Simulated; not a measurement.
# O on a Ta(111) slab cut from the Im-3m phase: a line through an energy map, part 2 of 4

Aim: follow the energy of O on a Ta(111) slab cut from the Im-3m phase (6 atoms of substrate and one adsorbate in a 1 × 1 cell) along one coordinate, position of O7 along the second surface vector, from above Ta6, with the other held at position of O7 along the first surface vector, from above Ta6 = 0.000.

DFT PBE+D3(BJ), scalar-relativistic, plane waves, PAW. The steps go on from the part before.

**5. Point (0/9, 4/9) of the map's two axes**

The input, input.yaml:

```yaml
crystal:
  lattice:
    - [4.6456887172, 0.0, 0.0]
    - [-2.3228443586, 4.0232844472, 0.0]
    - [0.0, 0.0, 21.4864870149]
  atoms:
    - { symbol: Ta, position: [0.6666666667, 0.3333333333, 0.1861635174] }
    - { symbol: Ta, position: [0.3333333333, 0.6666666667, 0.2302981048] }
    - { symbol: Ta, position: [0.0, 0.0, 0.2744326921] }
    - { symbol: Ta, position: [0.6666666667, 0.3333333333, 0.3174996272] }
    - { symbol: Ta, position: [0.3333333333, 0.6666666667, 0.3562984635] }
    - { symbol: Ta, position: [0.0, 0.0, 0.3949685683] }
    - { symbol: O, position: [0.0, 0.4444444444, 0.4973585029] }
basis:
  ecutwfc: 420
kpoints:
  mp_grid: { grid: [6, 6, 1] }
hamiltonian:
  xc: pbe
  pseudopotentials: { kind: paw, paw: { folder: soft_1 } }
  dispersion: d3bj
scf:
  occupations: { method: gaussian, width: 0.1 }
output:
  forces: true
  eigenvalues: true
  write_density: true
  write_potential: true
  elf: true
  volumetric_format: npy
efield:
  axis: 3
  dipole_correction: true
  ramp_width: 0.04
```

Command:

```sh
$ dft run input.yaml --threads 1 --pin off --max-ram 3072MiB --backend cpu --events-out ev --progress --plain --runs-dir out
```

The program printed:

```text
Warning: RAYON_NUM_THREADS=1 ignored (pool sized by the plan → 1); use --threads N
Engine: dft, aarch64-unknown-linux-gnu
Pseudopotentials: kind: paw
Pseudopotential: Ta, paw, valence charge 13, recommended cutoff 420 eV (normal), <dir>
Pseudopotential: O, paw, valence charge 6, recommended cutoff 420 eV (normal), <dir>
Functional definition: PBE
  parameter kappa = 0.804
  parameter beta = 0.06672455060314922
  exchange = pbe_x(kappa = kappa, mu = beta*pi^2/3)
  correlation = pbe_c(beta = beta)
Crystal: 7 atoms, lattice volume = 401.602 Å³
Basis set: ecut = 420 eV, 7925 PW (Γ), exchange–correlation on 64×64×288 points (8 copies of the dense FFT grid, shifted against one another)
Bands: 51, of which v1, the nominal top of the filled ones, is band 42 counted from 1 (41 counted from 0)
Symmetry: 1 space group operations
Space group: P1 (ITA 1), of the structure as read, at distance tolerance 7.4e-5 Å
k-points: 20 of 36 (time reversal used)
Non-local potential: Ta, projectors of the file, l = 0: 3, l = 1: 2, l = 2: 2, l = 3: 1
Non-local potential: O, projectors of the file, l = 0: 2, l = 1: 2, l = 2: 1
PAW form: soft (Blöchl's): semilocal exchange-correlation on the pseudo side does not see the compensation charge
PAW one-centre angular grid: Ta, 590 points (default); XC on 64 Gauss nodes
PAW one-centre angular grid: O, 110 points (default); XC on 64 Gauss nodes
Initial density: superposition of atomic densities (neutral atoms: chi_scale 0, normalization atom)
Initial wavefunctions: pseudopotential atomic-orbital guess
Functional: x = pbe(κ = 0.804, μ = 0.2195149727645171), c = pbe(β = 0.06672455060314922)
SCF iter   1: F=—  HF=-60166.202453 eV  |F-HF|=—  |Δ(HF+E_count)|=         —  Δρ=6.69e-2  dr2=7.95e1  ethr=3.10e-3  p=0.000 e·Å  D=7.85e-7 V/Å  ΔV_dip=-0.00 eV  dr2_dipole=2.49e1  V_vac-E_F(+/−)=7.31/7.31 eV  ⟨swp⟩=9.7  Hψ=5167  notcnv=0
efield: sawtooth ramp at fractional position 0.8218 (placed from the atoms, in the widest stretch of the axis that holds none; the zero of the levels goes with the place), width 0.0400; the density the first Hamiltonian is built on has a dipole p = 0.000 e·Å; the dipole correction subtracts the counter field D = 7.85e-7 V/Å, which shifts the + side's vacuum level by -0.00 eV against the − side's; the planar-averaged density in the ramp window peaks in size at 1.5e-6 e/Å³
preconditioner: auto → LDOS  [metal: Δε(μ)=0.011 eV  Ē_g=4.916 eV  σ=0.100 eV  W_gap=0.06  n_scr=68 (ndim 8)  ℏωp=11.1 eV  f_vac=0.578  D(μ)=8.61/eV (n_scr^D=66)  β→1.0]
SCF iter   2: F=—  HF=-60196.490892 eV  |F-HF|=—  |Δ(HF+E_count)|=    3.03e1  Δρ=1.62e-1  dr2=4.68e2  ethr=3.10e-3  p=-1.244 e·Å  D=-5.61e-1 V/Å  ΔV_dip=12.04 eV  dr2_dipole=2.20e2  V_vac-E_F(+/−)=12.57/0.53 eV  ⟨swp⟩=10.7  Hψ=4398  notcnv=0  defer=65  recentre
SCF iter   3: F=—  HF=-60162.012510 eV  |F-HF|=—  |Δ(HF+E_count)|=    3.45e1  Δρ=5.13e-2  dr2=3.87e1  ethr=3.10e-3  p=-0.012 e·Å  D=-5.58e-3 V/Å  ΔV_dip=0.12 eV  dr2_dipole=1.55e1  V_vac-E_F(+/−)=6.26/6.14 eV  ⟨swp⟩=6.0  Hψ=2913  notcnv=0  defer=58
SCF iter   4: F=—  HF=-60158.576783 eV  |F-HF|=—  |Δ(HF+E_count)|=    3.44e0  Δρ=2.51e-2  dr2=4.18e0  ethr=3.10e-3  p=-0.276 e·Å  D=-1.24e-1 V/Å  ΔV_dip=2.67 eV  dr2_dipole=3.19e-1  V_vac-E_F(+/−)=7.53/4.85 eV  ⟨swp⟩=4.4  Hψ=1888  notcnv=0  defer=52
SCF iter   5: F=—  HF=-60158.511171 eV  |F-HF|=—  |Δ(HF+E_count)|=   6.56e-2  Δρ=1.94e-2  dr2=6.49e0  ethr=3.10e-3  p=-0.343 e·Å  D=-1.54e-1 V/Å  ΔV_dip=3.32 eV  dr2_dipole=2.27e0  V_vac-E_F(+/−)=7.42/4.11 eV  ⟨swp⟩=3.0  Hψ=1379  notcnv=0  defer=41
SCF iter   6: F=—  HF=-60159.058064 eV  |F-HF|=—  |Δ(HF+E_count)|=   5.47e-1  Δρ=6.42e-2  dr2=5.69e1  ethr=3.10e-3  p=-0.464 e·Å  D=-2.09e-1 V/Å  ΔV_dip=4.49 eV  dr2_dipole=1.67e1  V_vac-E_F(+/−)=8.07/3.58 eV  ⟨swp⟩=2.6  Hψ=1292  notcnv=0  defer=37  recentre
SCF iter   7: F=—  HF=-60158.642350 eV  |F-HF|=—  |Δ(HF+E_count)|=   4.16e-1  Δρ=2.70e-2  dr2=9.79e0  ethr=3.10e-3  p=-0.412 e·Å  D=-1.86e-1 V/Å  ΔV_dip=3.99 eV  dr2_dipole=2.74e0  V_vac-E_F(+/−)=7.60/3.61 eV  ⟨swp⟩=2.1  Hψ=1313  notcnv=0  defer=37
SCF iter   8: F=—  HF=-60158.382701 eV  |F-HF|=—  |Δ(HF+E_count)|=   2.60e-1  Δρ=1.22e-2  dr2=1.81e0  ethr=3.10e-3  p=-0.462 e·Å  D=-2.08e-1 V/Å  ΔV_dip=4.47 eV  dr2_dipole=5.11e-1  V_vac-E_F(+/−)=8.06/3.58 eV  ⟨swp⟩=2.1  Hψ=1248  notcnv=0  defer=35
SCF iter   9: F=—  HF=-60158.369362 eV  |F-HF|=—  |Δ(HF+E_count)|=   1.33e-2  Δρ=6.59e-3  dr2=6.98e-1  ethr=2.16e-3  p=-0.466 e·Å  D=-2.10e-1 V/Å  ΔV_dip=4.51 eV  dr2_dipole=2.44e-1  V_vac-E_F(+/−)=8.07/3.56 eV  ⟨swp⟩=1.2  Hψ=992  notcnv=0  defer=35
SCF iter  10: F=—  HF=-60158.361550 eV  |F-HF|=—  |Δ(HF+E_count)|=   7.81e-3  Δρ=3.53e-3  dr2=2.12e-1  ethr=8.31e-4  p=-0.475 e·Å  D=-2.14e-1 V/Å  ΔV_dip=4.60 eV  dr2_dipole=6.99e-2  V_vac-E_F(+/−)=8.11/3.51 eV  ⟨swp⟩=1.7  Hψ=1053  notcnv=0  defer=35
SCF iter  11: F=—  HF=-60158.357813 eV  |F-HF|=—  |Δ(HF+E_count)|=   3.74e-3  Δρ=1.56e-3  dr2=1.52e-2  ethr=2.53e-4  p=-0.487 e·Å  D=-2.19e-1 V/Å  ΔV_dip=4.72 eV  dr2_dipole=4.13e-3  V_vac-E_F(+/−)=8.18/3.46 eV  ⟨swp⟩=1.9  Hψ=1120  notcnv=0  defer=35
SCF iter  12: F=—  HF=-60158.357329 eV  |F-HF|=—  |Δ(HF+E_count)|=   4.84e-4  Δρ=7.55e-4  dr2=1.68e-3  ethr=1.81e-5  p=-0.489 e·Å  D=-2.20e-1 V/Å  ΔV_dip=4.73 eV  dr2_dipole=7.34e-7  V_vac-E_F(+/−)=8.19/3.45 eV  ⟨swp⟩=2.0  Hψ=1332  notcnv=0  defer=35
SCF iter  13: F=—  HF=-60158.357225 eV  |F-HF|=—  |Δ(HF+E_count)|=   1.04e-4  Δρ=8.79e-4  dr2=5.13e-3  ethr=2.00e-6  p=-0.488 e·Å  D=-2.20e-1 V/Å  ΔV_dip=4.73 eV  dr2_dipole=1.64e-3  V_vac-E_F(+/−)=8.18/3.46 eV  ⟨swp⟩=1.4  Hψ=1054  notcnv=0  defer=35  recentre
SCF iter  14: F=—  HF=-60158.357095 eV  |F-HF|=—  |Δ(HF+E_count)|=   1.30e-4  Δρ=2.90e-4  dr2=8.15e-4  ethr=2.00e-6  p=-0.488 e·Å  D=-2.20e-1 V/Å  ΔV_dip=4.72 eV  dr2_dipole=1.95e-4  V_vac-E_F(+/−)=8.18/3.46 eV  ⟨swp⟩=1.2  Hψ=1044  notcnv=0  defer=35
SCF iter  15: F=—  HF=-60158.357080 eV  |F-HF|=—  |Δ(HF+E_count)|=   1.51e-5  Δρ=6.40e-5  dr2=4.20e-5  ethr=9.71e-7  p=-0.487 e·Å  D=-2.20e-1 V/Å  ΔV_dip=4.72 eV  dr2_dipole=1.13e-5  V_vac-E_F(+/−)=8.18/3.46 eV  ⟨swp⟩=1.1  Hψ=1019  notcnv=0  defer=35
SCF iter  16: F=—  HF=-60158.357452 eV  |F-HF|=—  |Δ(HF+E_count)|=   3.72e-4  Δρ=1.21e-5  dr2=3.55e-7  ethr=5.00e-8  p=-0.487 e·Å  D=-2.20e-1 V/Å  ΔV_dip=4.72 eV  dr2_dipole=9.03e-9  V_vac-E_F(+/−)=8.18/3.47 eV  ⟨swp⟩=1.9  Hψ=1351  notcnv=0  defer=35
SCF iter  17: F=-60158.357452 eV  HF=-60158.357452 eV  |F-HF|=4.71e-9  |Δ(HF+E_count)|=   1.00e-7  Δρ=5.28e-6  dr2=6.98e-8  ethr=1.19e-10  p=-0.487 e·Å  D=-2.20e-1 V/Å  ΔV_dip=4.72 eV  dr2_dipole=9.30e-9  V_vac-E_F(+/−)=8.18/3.47 eV  ⟨swp⟩=31.6  Hψ=10506  notcnv=0
SCF 1 converged in 17 iterations: F = -60158.357452 eV  dr2 = 6.98e-8
WARN: The output density's exchange-correlation potential varies sharply where the density is thin. Do not read a vacuum level from v_tot or v_xc, or from such a field of the output density. On a cell that repeats whose density bears no net charge and no dipole along the vacuum's axis use v_es (v_loc + v_h of the components); under efield.dipole_correction with no amplitude use v_es + v_field, which holds any external_charges[].barrier, or the levels of the report's work_function block, which leave it out; under a non-zero efield.amplitude the vacuum is tilted and has no level; on a cell that repeats and bears such a dipole with no correction it is tilted too, and efield.dipole_correction with no amplitude gives each side of its ramp a level where efield: is served; in a cell that repeats whose density bears a net charge (total_charge, or a fill off its count) it is curved and has none; of a slab under crystal.periodic whose density bears no net charge use v_es, which has a level on each side, short of where the two are joined; of another it falls or rises all the way out and has none; of a slab beside external_charges read slab_vacuum_level instead, which it has where they leave it neutral. The grid or the basis barely resolves most such structure, and the values can differ between equally converged runs; as a rule a tighter scf.convergence.dr2_threshold does not remove it. Where the density itself ripples (under the LDA too) a higher basis.ecutwfc lessens it. The files hold the spikes' plane waves up to the density's cutoff. Files: v_tot_of_output_density and the like, and their columns of v_z.tsv (output.write_potential); v_xc_of_output_density and the like, and their columns of v_comp_z.tsv (output.write_potential_components). Measured: with its Gaussian average of σ = 0.25 Å subtracted twice, the exchange-correlation potential is over 0.1 eV at 336 of the grid points where the equally averaged density (valence and model cores) is under 1e-3 e/Å³, and 0.385 eV at the most among them, at an averaged density of 9.0e-4 e/Å³. The input density's (outcome.potential() and, of a run that writes arrays, v_tot and v_xc) is over 0.1 eV, so measured, at 427 points of its own thin density, 0.385 eV at the most. See output.write_potential in the manual, Limitations
SCF converged after 17 iterations
Free energy (F): -60158.357452 eV
Harris-Foulkes:  -60158.357452 eV  (|F-HF|=4.71e-9)
Internal energy: -60158.280380 eV  (E = F + TS)
E sigma→0 (E₀):  -60158.318916 eV
Entropy (-TS):   -0.077072 eV (-11.010 meV/atom)
Fermi energy:    1.020985 eV
Dipole field:    D = -0.219676 V/Å  (p = -0.487547 e·Å, saw-weighted, corrected)
Work function:   Φ+ = 8.1856 eV   Φ− = 3.4655 eV
Levels:          The Fermi level and band energies are counted from a zero that moves with the ramp; work functions are not
--- Per-component energies (eV) ---
  E_band       = -2034.507597
  E_kinetic    = 2512.802240
  E_local      = -63908.821112  (includes V_loc(G=0)·N_el)
  E_nonlocal   = -13.187870
  E_hartree    = 30761.719766
  E_xc         = -1988.375688
  E_vxc        = -1478.586424  (∫ρ·V_xc dr)
  E_paw        = -49987.005585  (= ΣΔE_a)
  E_vpaw       = -656.868005  (= ΣTr[D̂ρ^β])
  E_aug_tail   = 0.001255  (compensation charges beyond the density's cutoff)
  E_efield     = 0.053551  (sawtooth field / dipole correction)
  E_vefield    = -13.336477  (∫n·V_field dr)
  E_ewald      = 22466.892436
  E_disp       = -2.359374  (pairwise vdW)
  E_smearing   = -0.077072  (= −TS)
  E_closure    = -0.000000  (closes the sum)
  Σ components = -60158.357452   (vs F -60158.357452, Δ=0.00e0)
--- Forces (eV/Å), atoms counted from 1 ---
  atom   1  Ta     0.00912391     0.00466046     1.94722698
  atom   2  Ta     0.01943661    -0.02688798    -0.43864861
  atom   3  Ta    -0.02814292     0.00811204    -2.13135591
  atom   4  Ta    -0.13736234    -0.08487562    -0.22586743
  atom   5  Ta    -0.10084653    -0.20838724     1.18138015
  atom   6  Ta    -0.38045678     0.53920968     2.84198323
  atom   7  O      0.61821894    -0.23183296    -3.17484610
  max |Σ_I F_I| component: 1.28e-4 eV/Å
--- Band table (eV; the first three rows and the last of 20) ---
  k-point 0: bands = ["-66.8409", "-66.7957", "-66.2873", "-66.1775", "-66.0338", "-65.9044", "-33.6293", "-33.5373", "-33.3320", "-33.3273", "-33.3013", "-33.2989", "-33.0960", "-33.0910", "-32.9082", "-32.7957", "-32.7934", "-32.7205", "-32.4978", "-32.3368", "-32.3356", "-32.2253", "-32.1921", "-32.1895", "-13.9060", "-6.0529", "-3.4579", "-2.4118", "-2.4059", "-0.8978", "-0.8296", "-0.8201", "-0.6349", "-0.2271", "-0.2259", "-0.0957", "0.0921", "0.1555", "0.5521", "0.6984", "0.7640", "0.9191", "1.0055", "1.2675", "1.3194", "1.3673", "2.3276", "3.4408", "3.4417", "3.9523", "4.0228"]
  k-point 1: bands = ["-66.8405", "-66.7949", "-66.2819", "-66.1800", "-66.0365", "-65.9060", "-33.6419", "-33.5466", "-33.3899", "-33.3545", "-33.3073", "-33.2936", "-33.0696", "-33.0631", "-32.9208", "-32.7651", "-32.7550", "-32.6643", "-32.5122", "-32.3363", "-32.3300", "-32.2487", "-32.2160", "-32.1910", "-13.9031", "-5.6679", "-3.2968", "-2.2924", "-2.1832", "-1.4270", "-1.3416", "-0.8394", "-0.7697", "-0.3855", "-0.1807", "0.1073", "0.2181", "0.3186", "0.6204", "0.7433", "0.8561", "0.9598", "1.0514", "1.3847", "1.4380", "1.7631", "2.4966", "3.0766", "3.2601", "3.7803", "3.9599"]
  k-point 2: bands = ["-66.8397", "-66.7934", "-66.2696", "-66.1862", "-66.0423", "-65.9092", "-33.6710", "-33.5672", "-33.4734", "-33.3296", "-33.3267", "-33.2890", "-33.0954", "-33.0438", "-32.8293", "-32.7666", "-32.6802", "-32.6211", "-32.5113", "-32.4056", "-32.3202", "-32.2815", "-32.1990", "-32.1907", "-13.8973", "-4.6320", "-2.9566", "-2.4547", "-2.0060", "-1.6950", "-1.5565", "-0.8378", "-0.7372", "-0.6190", "-0.1881", "0.0699", "0.0895", "0.2772", "0.5762", "0.6264", "0.8836", "1.0060", "1.1638", "1.6580", "1.7798", "2.0993", "2.3880", "2.7055", "3.0065", "3.5148", "3.6777"]
  k-point 19: bands = ["-66.8393", "-66.7927", "-66.2623", "-66.1903", "-66.0453", "-65.9108", "-33.6822", "-33.5784", "-33.5057", "-33.3368", "-33.3047", "-33.2828", "-33.1003", "-33.0337", "-32.8180", "-32.7532", "-32.6590", "-32.6428", "-32.5231", "-32.3885", "-32.3153", "-32.3032", "-32.1893", "-32.1822", "-13.8946", "-3.4588", "-3.1592", "-2.7336", "-2.6108", "-1.3793", "-0.8738", "-0.6543", "-0.6032", "-0.5213", "-0.4954", "-0.3233", "0.0244", "0.1412", "0.3133", "0.5999", "0.8497", "0.9008", "1.0561", "1.5354", "1.7892", "2.1433", "2.2340", "2.4774", "3.1113", "3.2854", "3.7923"]
```

Wall time 89 s (1 thread of Arm Neoverse V1, shared host); peak memory 0.63 GiB.

This gives work function 8.19 eV (top face), 3.47 eV (bottom face); dipole along +c -0.488 e·Å per cell.

Plane-averaged electrostatic potential energy of an electron across the slab, counted from the Fermi level:

z (Å), V (eV) and a bar:
```
     0.00       3.46 #######################
     0.30       3.46 #######################
     0.60       3.45 #######################
     0.90       3.44 #######################
     1.19       3.42 #######################
     1.79       3.29 #######################
     2.09       3.13 ######################
     2.39       2.81 ######################
     2.69       2.21 #####################
     2.98       1.03 ###################
     3.28      -1.29 ################
     3.58      -4.37 ###########
     3.88      -7.03 #######
     4.48      -9.92 ##
     4.77      -9.85 ###
     5.07      -9.77 ###
     5.37     -10.10 ##
     5.67      -9.99 ##
     5.97     -10.01 ##
     6.27     -10.57 ##
     6.57     -10.68 #
     7.16     -11.50 
     7.46     -11.56 
     7.76     -11.57 
     8.06     -11.53 
     8.36     -10.06 ##
     8.65      -7.37 ######
     8.95      -3.93 ############
     9.25      -0.15 #################
     9.85       4.41 ########################
    10.15       4.48 ########################
    10.44       3.67 #######################
    10.74       3.76 #######################
    11.04       5.15 #########################
    11.34       7.16 ############################
    11.64       7.88 ##############################
    11.94       8.08 ##############################
    12.53       8.17 ##############################
    12.83       8.18 ##############################
    13.13       8.18 ##############################
    13.43       8.19 ##############################
    13.73       8.19 ##############################
    14.03       8.19 ##############################
    14.32       8.19 ##############################
    14.62       8.19 ##############################
    15.22       8.19 ##############################
    15.52       8.19 ##############################
    15.82       8.19 ##############################
    16.11       8.19 ##############################
    16.41       8.19 ##############################
```

Density in a lattice plane of the grid's cell (edges 4.65 and 21.49 Å, at 0.000 of the third edge), which holds Ta and O.

Values in e/Å³, 12 rows by 6 columns:
```
0.00 0.00 0.00 0.00 0.00 0.00
0.00 0.00 0.00 0.00 0.00 0.00
0.00 0.00 0.00 0.00 0.00 0.00
0.00 0.00 0.00 0.00 0.00 0.00
0.00 0.00 0.00 0.00 0.00 0.00
0.01 0.08 2.69 6.66 0.22 0.01
4.67 0.87 0.12 0.08 0.11 0.89
0.49 0.34 0.28 0.34 0.28 0.34
4.29 0.78 0.25 0.25 0.25 0.78
0.04 0.05 0.12 0.19 0.12 0.05
0.00 0.00 0.00 0.01 0.00 0.00
0.00 0.00 0.00 0.00 0.00 0.00
```
Columns run along the first of these edges and rows up along the second, over one cell in 6 and 12 even steps from the bottom left corner. Atoms in the plane (fractional): Ta at (0.00, 0.27), Ta at (0.00, 0.39), O at (0.44, 0.50).

ELF in the same plane.

Values, 12 rows by 6 columns:
```
0.00 0.00 0.00 0.00 0.00 0.00
0.00 0.00 0.00 0.00 0.00 0.00
0.00 0.00 0.00 0.00 0.00 0.00
0.00 0.00 0.00 0.00 0.00 0.00
0.00 0.01 0.03 0.04 0.02 0.00
0.03 0.45 0.85 0.66 0.70 0.05
0.72 0.46 0.23 0.21 0.27 0.49
0.34 0.50 0.50 0.31 0.51 0.49
0.77 0.36 0.47 0.30 0.47 0.36
0.18 0.30 0.36 0.34 0.36 0.29
0.02 0.04 0.06 0.07 0.06 0.03
0.00 0.00 0.00 0.00 0.00 0.00
```
Columns run along the first of these edges and rows up along the second, over one cell in 6 and 12 even steps from the bottom left corner. Atoms in the plane (fractional): Ta at (0.00, 0.27), Ta at (0.00, 0.39), O at (0.44, 0.50).

Both are smooth fields of the valence electrons: close to the nuclei they are not physical.

Outside the cores ELF peaks at 0.87 beside O, off the lines to its neighbours, 0.6 Å from O; 0.86 in the shell around O, 0.7 Å from O; 0.60 between the atoms, 1.7 Å from Ta.

[end of part 2 of 4]
